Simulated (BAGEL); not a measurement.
**BrCl (SMILES ClBr): HF/3-21G (density fitting with qzvpp-jkfit)**

Aim: the vertical electron affinity of BrCl at HF/3-21G (density fitting with qzvpp-jkfit), from 2 runs. 

The calculation is run with BAGEL 1.2.2.

8 further runs of the same task are left out: 3 that didn't finish, 5 set aside as unsound or not needed. Runs told in other sessions of the task aren't counted.

**The experiment to reproduce.**

From NIST CCCBDB, for the gas: dipole moment 0.52 D.

The runs below are set against these values where they give the same quantity.

## 1. Starting point

The species is BrCl (2 atoms), meant as a singlet with charge 0. SMILES: `ClBr`. The bond length is the measured one.

Bond lengths: Cl1–Br2 2.136 Å.

## 2. A single-point energy at HF/3-21G (density fitting with qzvpp-jkfit)

Input file hf.json:

```json
{ "bagel": [

{
  "title": "molecule",
  "basis": "3-21g",
  "df_basis": "qzvpp-jkfit",
  "angstrom": true,
  "geometry": [
    { "atom": "Cl", "xyz": [       0.000000,       0.000000,       0.000000 ] },
    { "atom": "Br", "xyz": [       0.000000,       0.000000,       2.136065 ] }
  ]
},

{ "title": "hf" },

{ "title": "print", "file": "orbitals.molden", "orbitals": true }

]}
```

Run with:

```bash
BAGEL_NUM_THREADS=1 BAGEL hf.json > hf.out
```

Output:

```text
* using 1 threads per process

  ===============================================================
  ===============================================================

  *** Geometry ***

  { "atom" : "Cl", "xyz" : [      0.000000,      0.000000,      0.000000 ] },
  { "atom" : "Br", "xyz" : [      0.000000,      0.000000,      4.036578 ] },

  Number of auxiliary basis functions:      394

  Since a DF basis is specified, we compute 2- and 3-index integrals:
    o Being stored without compression. Storage requirement is 0.004 GB

  Number of basis functions:       35
  Number of electrons      :       52

    * METHOD: MOLECULE                             0.08

  *** RHF ***

  === Nuclear Repulsion ===
   147.4020876465

      * DIIS with orbital gradients will be used.

  === RHF iteration (3-21g) ===
      0      -3017.29385653          0.00493551           0.02
      1      -3017.30080862          0.00085755           0.02
      2      -3017.30107429          0.00025793           0.02
      3      -3017.30109833          0.00004807           0.02
      4      -3017.30109911          0.00000422           0.02
      5      -3017.30109912          0.00000120           0.02
      6      -3017.30109912          0.00000029           0.02
      7      -3017.30109912          0.00000005           0.02
      8      -3017.30109912          0.00000001           0.02
    * SCF iteration converged.

    * Permanent dipole moment:
           (   -0.000000,     0.000000,    -0.448445) a.u.

    * METHOD: HF                                   0.26

    * METHOD: PRINT                                0.00

  ===============================================================
```

Wall time 0.5 s (1 thread of Arm Neoverse V2, shared host).

## 3. The doublet anion

Input file input.json:

```json
{ "bagel" : [

{
  "title" : "molecule",
  "basis" : "3-21g",
  "df_basis" : "qzvpp-jkfit",
  "angstrom" : true,
  "geometry" : [
    { "atom" : "Cl", "xyz" : [       0.000000,       0.000000,       0.000000 ] },
    { "atom" : "Br", "xyz" : [       0.000000,       0.000000,       2.136065 ] }
  ]
},

{
  "title" : "uhf",
  "charge" : -1,
  "nopen" : 1
},

{
  "title" : "print",
  "file" : "orbitals.molden",
  "orbitals" : true
}

]}
```

Run with:

```bash
BAGEL_NUM_THREADS=1 BAGEL input.json > input.out
```

Output:

```text
* using 1 threads per process

  ===============================================================
  ===============================================================

  *** Geometry ***

  { "atom" : "Cl", "xyz" : [      0.000000,      0.000000,      0.000000 ] },
  { "atom" : "Br", "xyz" : [      0.000000,      0.000000,      4.036578 ] },

  Number of auxiliary basis functions:      394

  Since a DF basis is specified, we compute 2- and 3-index integrals:
    o Being stored without compression. Storage requirement is 0.004 GB

  Number of basis functions:       35
  Number of electrons      :       52

    * METHOD: MOLECULE                             0.09

  *** Open-shell HF ***

  === Nuclear Repulsion ===
   147.4020876465

      * DIIS with orbital gradients will be used.

  === UHF iteration (3-21g) ===
      0      -3017.28827859          0.01280888           0.04
      1      -3017.31189818          0.00345400           0.05
      2      -3017.31334360          0.00093169           0.04
      3      -3017.31347196          0.00014507           0.04
      4      -3017.31348322          0.00004641           0.05
      5      -3017.31348473          0.00002016           0.04
      6      -3017.31348494          0.00000269           0.05
      7      -3017.31348495          0.00000118           0.04
      8      -3017.31348495          0.00000019           0.04
      9      -3017.31348495          0.00000003           0.04
     10      -3017.31348495          0.00000001           0.04
    * SCF iteration converged.

    * S^2 (UHF) is 0.7536

    * Permanent dipole moment:
           (   -0.000000,     0.000000,    -0.887586) a.u.

    * METHOD: UHF                                  0.56

    * METHOD: PRINT                                0.00

  ===============================================================
```

Run time: 0.8 s. Hardware: 1 thread of Arm Neoverse V2, shared host.

## 4. Results

At HF/3-21G (density fitting with qzvpp-jkfit):

| quantity | value |
| --- | --- |
| singlet BrCl: total energy | -3017.30110 Eh |
| singlet BrCl: dipole moment | 1.14 D |
| singlet BrCl: HOMO energy | -11.58 eV |
| singlet BrCl: LUMO energy | 0.29 eV |
| singlet BrCl: HOMO–LUMO gap | 11.87 eV |
| doublet anion: total energy | -3017.31348 Eh |
| doublet anion: ⟨S²⟩ | 0.754 |
| vertical electron affinity (to the doublet anion) | 0.337 eV |

At fixed nuclei the extra electron is bound by 0.34 eV (32.5 kJ/mol). The basis has no diffuse functions, so the error can be as large as this value. At HF/3-21G: The measured dipole moment is 0.52 D (NIST CCCBDB); the computed value is 0.62 D (119 %) too high.
